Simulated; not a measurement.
# TiRh: single points about a listed cell

Aim: see how energy, forces, stress and gap of TiRh answer to swapped elements, distortions that keep the symmetry. Nothing is relaxed unless a step says so.

Method: DFT PBEsol, scalar-relativistic, plane waves, PAW.

### 1 Starting point

It takes space group Pm-3m (No. 221, cubic). Conventional cell: a = 3.115 Å, b = 3.115 Å, c = 3.115 Å, α = 90.00°, β = 90.00°, γ = 90.00°. Around Ti (site symmetry m-3m) lie 8 Rh at 2.70 Å. Rh (site symmetry m-3m) has 8 Ti at 2.70 Å as nearest neighbours.

As a file:

```cif
data_structure
_symmetry_space_group_name_H-M 'P 1'
_symmetry_Int_Tables_number 1
_cell_length_a 3.1152
_cell_length_b 3.1152
_cell_length_c 3.1152
_cell_angle_alpha 90.000
_cell_angle_beta 90.000
_cell_angle_gamma 90.000
_cell_volume 30.23
loop_
_atom_site_label
_atom_site_type_symbol
_atom_site_fract_x
_atom_site_fract_y
_atom_site_fract_z
_atom_site_occupancy
Ti1 Ti 0.50000 0.50000 0.50000 1
Rh1 Rh 0.00000 0.00000 0.00000 1
```

The structure comes from the Materials Project (structure only).

### 2 One element swapped, cell strained: Rh → Ru, first probe

Against the listed cell: Ru takes all sites of Rh, and lengths are scaled by 1.008 as a first guess of the size; strain xx, yy, zz, yz, xz, xy = -1.8, -1.8, -1.8, +0.0, +0.0, +0.0 %.

Contents of input.yaml:

```yaml
crystal:
  lattice:
    - [3.084946498, 0.0, 0.0]
    - [0.0, 3.084946498, 0.0]
    - [0.0, 0.0, 3.084946498]
  atoms:
    - { symbol: Ti, position: [0.5, 0.5, 0.5] }
    - { symbol: Ru, position: [0.0, 0.0, 0.0] }
basis:
  ecutwfc: 420
kpoints:
  mp_grid: { grid: [6, 6, 6] }
hamiltonian:
  xc: pbesol
scf:
  occupations: { method: gaussian, width: 0.1 }
output:
  forces: true
  stress: true
  eigenvalues: true
```

Command:

```
> dft run input.yaml --threads 1 --pin off --max-ram 1331MiB --backend cpu --events-out ev --progress --plain --runs-dir out
```

Log (excerpt; [...] marks lines left out):

```text
Warning: RAYON_NUM_THREADS=1 ignored (pool sized by the plan → 1); use --threads N
[...]
Pseudopotentials: kind: paw
Pseudopotential: Ti, paw, valence charge 12, recommended cutoff 420 eV (normal), Ti.paw
Pseudopotential: Ru, paw, valence charge 16, recommended cutoff 420 eV (normal), Ru.paw
Functional definition: PBEsol
[...]
Crystal: 2 atoms, lattice volume = 29.359 Å³
Basis set: ecut = 420 eV, 587 PW (Γ), exchange–correlation on 48×48×48 points (8 copies of the dense FFT grid, shifted against one another)
Bands: 18, of which v1, the nominal top of the filled ones, is band 14 counted from 1 (13 counted from 0)
Symmetry: 48 space group operations
Space group: Pm-3m (ITA 221), of the structure as read, at distance tolerance 3.1e-5 Å
k-points: 20 of 216
[...]
SCF iter   1: F=—  HF=-8291.862689 eV  |F-HF|=—  |Δ(HF+E_count)|=         —  Δρ=1.34e-2  dr2=7.83e-2  ethr=1.77e-3  ⟨swp⟩=4.8  Hψ=1457  notcnv=0
[...]
SCF iter   6: F=-8291.851825 eV  HF=-8291.851825 eV  |F-HF|=7.46e-10  |Δ(HF+E_count)|=   2.04e-8  Δρ=5.18e-6  dr2=2.15e-9  ethr=2.66e-10  ⟨swp⟩=2.2  Hψ=1192  notcnv=0
[...]
SCF converged after 6 iterations
Free energy (F): -8291.851825 eV
[...]
E sigma→0 (E₀):  -8291.848861 eV
Entropy (-TS):   -0.005928 eV (-2.964 meV/atom)
Fermi energy:    18.922803 eV
[...]
--- Forces (eV/Å), atoms counted from 1 ---
  atom   1  Ti     0.00000000    -0.00000000    -0.00000000
  atom   2  Ru     0.00000000    -0.00000000    -0.00000000
[...]
--- Stress (GPa, compression-positive) ---
       -8.175400       0.000000       0.000000
        0.000000      -8.175400      -0.000000
        0.000000       0.000000      -8.175400
  P = ⅓ Tr σ = -8.1754 GPa (-81.754 kbar)
--- Band table (eV; the first three rows and the last of 20) ---
  k-point 0: bands = ["-53.8685", "-38.1204", "-23.8350", "-23.8350", "-23.8350", "-14.3591", "-14.3591", "-14.3591", "11.5851", "13.9048", "13.9048", "17.2884", "17.2884", "17.2884", "20.2551", "20.2551", "21.9629", "21.9629"]
[...]
```

Run time: 0.61 s. Hardware: 1 thread of an x86-64 CPU, shared host; peak memory 0.33 GiB.

### 3 Substitution of an element, cell strained: Rh → Ru

input.yaml, as its differences from that of step 2:

```diff
@@ -11,3 +11,3 @@
 kpoints:
-  mp_grid: { grid: [6, 6, 6] }
+  mp_grid: { grid: [14, 14, 14] }
 hamiltonian:
```

Command:

```
> dft run input.yaml --threads 1 --pin off --max-ram 1331MiB --backend cpu --events-out ev --progress --plain --runs-dir out
```

Log (excerpt; [...] marks lines left out):

```text
Warning: RAYON_NUM_THREADS=1 ignored (pool sized by the plan → 1); use --threads N
[...]
[... 4 set-up lines as earlier in the session ...]
[...]
Crystal: 2 atoms, lattice volume = 29.359 Å³
Basis set: ecut = 420 eV, 587 PW (Γ), exchange–correlation on 48×48×48 points (8 copies of the dense FFT grid, shifted against one another)
Bands: 18, of which v1, the nominal top of the filled ones, is band 14 counted from 1 (13 counted from 0)
[... 2 set-up lines as earlier in the session ...]
k-points: 120 of 2744
[...]
SCF iter   1: F=—  HF=-8291.890002 eV  |F-HF|=—  |Δ(HF+E_count)|=         —  Δρ=9.15e-3  dr2=3.15e-2  ethr=1.77e-3  ⟨swp⟩=4.8  Hψ=8805  notcnv=0
[...]
SCF iter   6: F=-8291.884539 eV  HF=-8291.884539 eV  |F-HF|=1.46e-11  |Δ(HF+E_count)|=  3.31e-10  Δρ=5.02e-7  dr2=3.26e-11  ethr=3.34e-11  ⟨swp⟩=2.1  Hψ=6929  notcnv=0
[...]
SCF converged after 6 iterations
Free energy (F): -8291.884539 eV
[...]
E sigma→0 (E₀):  -8291.883292 eV
Entropy (-TS):   -0.002495 eV (-1.248 meV/atom)
Fermi energy:    18.793119 eV
[...]
--- Forces (eV/Å), atoms counted from 1 ---
  atom   1  Ti     0.00000000    -0.00000000    -0.00000000
  atom   2  Ru    -0.00000000     0.00000000     0.00000000
[...]
--- Stress (GPa, compression-positive) ---
       -8.253598       0.000000       0.000000
        0.000000      -8.253598       0.000000
        0.000000       0.000000      -8.253598
  P = ⅓ Tr σ = -8.2536 GPa (-82.536 kbar)
--- Band table (eV; the first three rows and the last of 120) ---
  k-point 0: bands = ["-53.8142", "-38.1519", "-23.7838", "-23.7838", "-23.7838", "-14.3895", "-14.3895", "-14.3895", "11.5866", "13.9224", "13.9224", "17.3106", "17.3106", "17.3106", "20.2511", "20.2511", "21.9517", "21.9517"]
[...]
```

Wall time 1.6 s (1 thread of an x86-64 CPU, shared host); peak memory 0.4 GiB.

### 4 A distortion that keeps the symmetry

Against the listed cell: strain xx, yy, zz, yz, xz, xy = +2.6, +2.6, +2.6, +0.0, +0.0, +0.0 %.

Contents of input.yaml:

```yaml
crystal:
  lattice:
    - [3.1968825964, 0.0, 0.0]
    - [0.0, 3.1968825964, 0.0]
    - [0.0, 0.0, 3.1968825964]
  atoms:
    - { symbol: Ti, position: [0.5, 0.5, 0.5] }
    - { symbol: Rh, position: [0.0, 0.0, 0.0] }
basis:
  ecutwfc: 420
kpoints:
  mp_grid: { grid: [14, 14, 14] }
hamiltonian:
  xc: pbesol
scf:
  occupations: { method: gaussian, width: 0.1 }
output:
  forces: true
  stress: true
  eigenvalues: true
```

Command:

```
> dft run input.yaml --threads 1 --pin off --max-ram 1331MiB --backend cpu --events-out ev --progress --plain --runs-dir out
```

Log (excerpt; [...] marks lines left out):

```text
Warning: RAYON_NUM_THREADS=1 ignored (pool sized by the plan → 1); use --threads N
[...]
[... 2 set-up lines as earlier in the session ...]
Pseudopotential: Rh, paw, valence charge 17, recommended cutoff 420 eV (normal), Rh.paw
[... 1 set-up line as earlier in the session ...]
[...]
Crystal: 2 atoms, lattice volume = 32.672 Å³
Basis set: ecut = 420 eV, 619 PW (Γ), exchange–correlation on 48×48×48 points (8 copies of the dense FFT grid, shifted against one another)
Bands: 19, of which v1, the nominal top of the filled ones, is band 15 counted from 1 (14 counted from 0)
[... 1 set-up line as earlier in the session ...]
Space group: Pm-3m (ITA 221), of the structure as read, at distance tolerance 3.2e-5 Å
k-points: 120 of 2744
[...]
SCF iter   1: F=—  HF=-8813.858636 eV  |F-HF|=—  |Δ(HF+E_count)|=         —  Δρ=9.13e-3  dr2=2.72e-2  ethr=1.77e-3  ⟨swp⟩=4.2  Hψ=8812  notcnv=0
[...]
SCF iter   6: F=-8813.853134 eV  HF=-8813.853134 eV  |F-HF|=9.09e-12  |Δ(HF+E_count)|=   1.24e-9  Δρ=8.78e-7  dr2=5.14e-11  ethr=6.61e-11  ⟨swp⟩=2.0  Hψ=6964  notcnv=0
[...]
SCF converged after 6 iterations
Free energy (F): -8813.853134 eV
[...]
E sigma→0 (E₀):  -8813.845032 eV
Entropy (-TS):   -0.016203 eV (-8.102 meV/atom)
Fermi energy:    16.531347 eV
[...]
--- Forces (eV/Å), atoms counted from 1 ---
  atom   1  Ti     0.00000000    -0.00000000    -0.00000000
  atom   2  Rh    -0.00000000    -0.00000000    -0.00000000
[...]
--- Stress (GPa, compression-positive) ---
      -19.135192       0.000000       0.000000
        0.000000     -19.135192       0.000000
        0.000000       0.000000     -19.135192
  P = ⅓ Tr σ = -19.1352 GPa (-191.352 kbar)
--- Band table (eV; the first three rows and the last of 120) ---
  k-point 0: bands = ["-62.0797", "-40.9485", "-29.9658", "-29.9658", "-29.9658", "-17.1950", "-17.1950", "-17.1950", "9.3838", "11.9157", "11.9157", "14.4134", "14.4134", "14.4134", "17.2199", "17.2199", "18.6957", "18.6957", "18.6957"]
[...]
```

It took 1.6 s on 1 thread of an x86-64 CPU, shared host; peak memory 0.41 GiB.

### 5 A change within the space group

What differs from the listed cell: strain xx, yy, zz, yz, xz, xy = +4.3, +4.3, +4.3, +0.0, +0.0, +0.0 %.

input.yaml, as its differences from that of step 4:

```diff
@@ -2,5 +2,5 @@
   lattice:
-    - [3.1968825964, 0.0, 0.0]
-    - [0.0, 3.1968825964, 0.0]
-    - [0.0, 0.0, 3.1968825964]
+    - [3.2484703416, 0.0, 0.0]
+    - [0.0, 3.2484703416, 0.0]
+    - [0.0, 0.0, 3.2484703416]
   atoms:
@@ -20 +20,2 @@
   eigenvalues: true
+  populations: true
```

Command:

```
> dft run input.yaml --threads 1 --pin off --max-ram 1331MiB --backend cpu --events-out ev --progress --plain --runs-dir out
```

Log (excerpt; [...] marks lines left out):

```text
Warning: RAYON_NUM_THREADS=1 ignored (pool sized by the plan → 1); use --threads N
[...]
[... 4 set-up lines as earlier in the session ...]
[...]
Crystal: 2 atoms, lattice volume = 34.280 Å³
Basis set: ecut = 420 eV, 691 PW (Γ), exchange–correlation on 48×48×48 points (8 copies of the dense FFT grid, shifted against one another)
Bands: 19, of which v1, the nominal top of the filled ones, is band 15 counted from 1 (14 counted from 0)
[... 2 set-up lines as earlier in the session ...]
k-points: 120 of 2744
[...]
SCF iter   1: F=—  HF=-8813.641127 eV  |F-HF|=—  |Δ(HF+E_count)|=         —  Δρ=9.07e-3  dr2=2.63e-2  ethr=1.77e-3  ⟨swp⟩=4.2  Hψ=8779  notcnv=0
[...]
SCF converged after 6 iterations
Free energy (F): -8813.635393 eV
[...]
E sigma→0 (E₀):  -8813.626775 eV
Entropy (-TS):   -0.017236 eV (-8.618 meV/atom)
Fermi energy:    15.550343 eV
[...]
--- Forces (eV/Å), atoms counted from 1 ---
  atom   1  Ti     0.00000000    -0.00000000     0.00000000
  atom   2  Rh    -0.00000000    -0.00000000    -0.00000000
[...]
--- Stress (GPa, compression-positive) ---
      -24.010544      -0.000000       0.000000
       -0.000000     -24.010544       0.000000
        0.000000       0.000000     -24.010544
  P = ⅓ Tr σ = -24.0105 GPa (-240.105 kbar)
--- Band table (eV; the first three rows and the last of 120) ---
  k-point 0: bands = ["-62.9382", "-42.0002", "-30.8231", "-30.8231", "-30.8231", "-18.2470", "-18.2470", "-18.2470", "8.6462", "11.2499", "11.2499", "13.5667", "13.5667", "13.5667", "16.2026", "16.2026", "17.5717", "17.5717", "17.5717"]
[...]
--- Löwdin populations: 2 sites ---
  site symbol       q [e]
     0     Ti     11.5609
     1     Rh     17.1859
  spilling = 0.008732 (of n_electrons = 29.000000)
```

Run time: 2.1 s. Hardware: 1 thread of an x86-64 CPU, shared host; peak memory 0.4 GiB.

By site:

```tsv
atom	Löwdin electrons
Ti1	11.56
Rh2	17.19
```

The Löwdin counts miss 0.25 of the 29 electrons, which the atomic orbitals do not span, so they are no charges.

### 6 Results

| step | case | energy (meV/atom) | pressure (GPa) | largest force (eV/Å) | gap on the mesh (eV) |
| --- | --- | --- | --- | --- | --- |
| 3 | substitution of an element, cell strained: Rh → Ru | n/a | -8.3 | 0.00 | 0.00 |
| 4 | a distortion that keeps the symmetry | +0.0 | -19.1 | 0.00 | 0.00 |
| 5 | a change within the space group | +109.1 | -24.0 | 0.00 | 0.00 |

Energies are counted from step 4, with the smearing taken to zero. Other atoms or functionals have another zero of energy (n/a). A gap of 0.00 means none on the mesh at this level.

The distorted cells of the listed formula and level show no gap on the mesh.
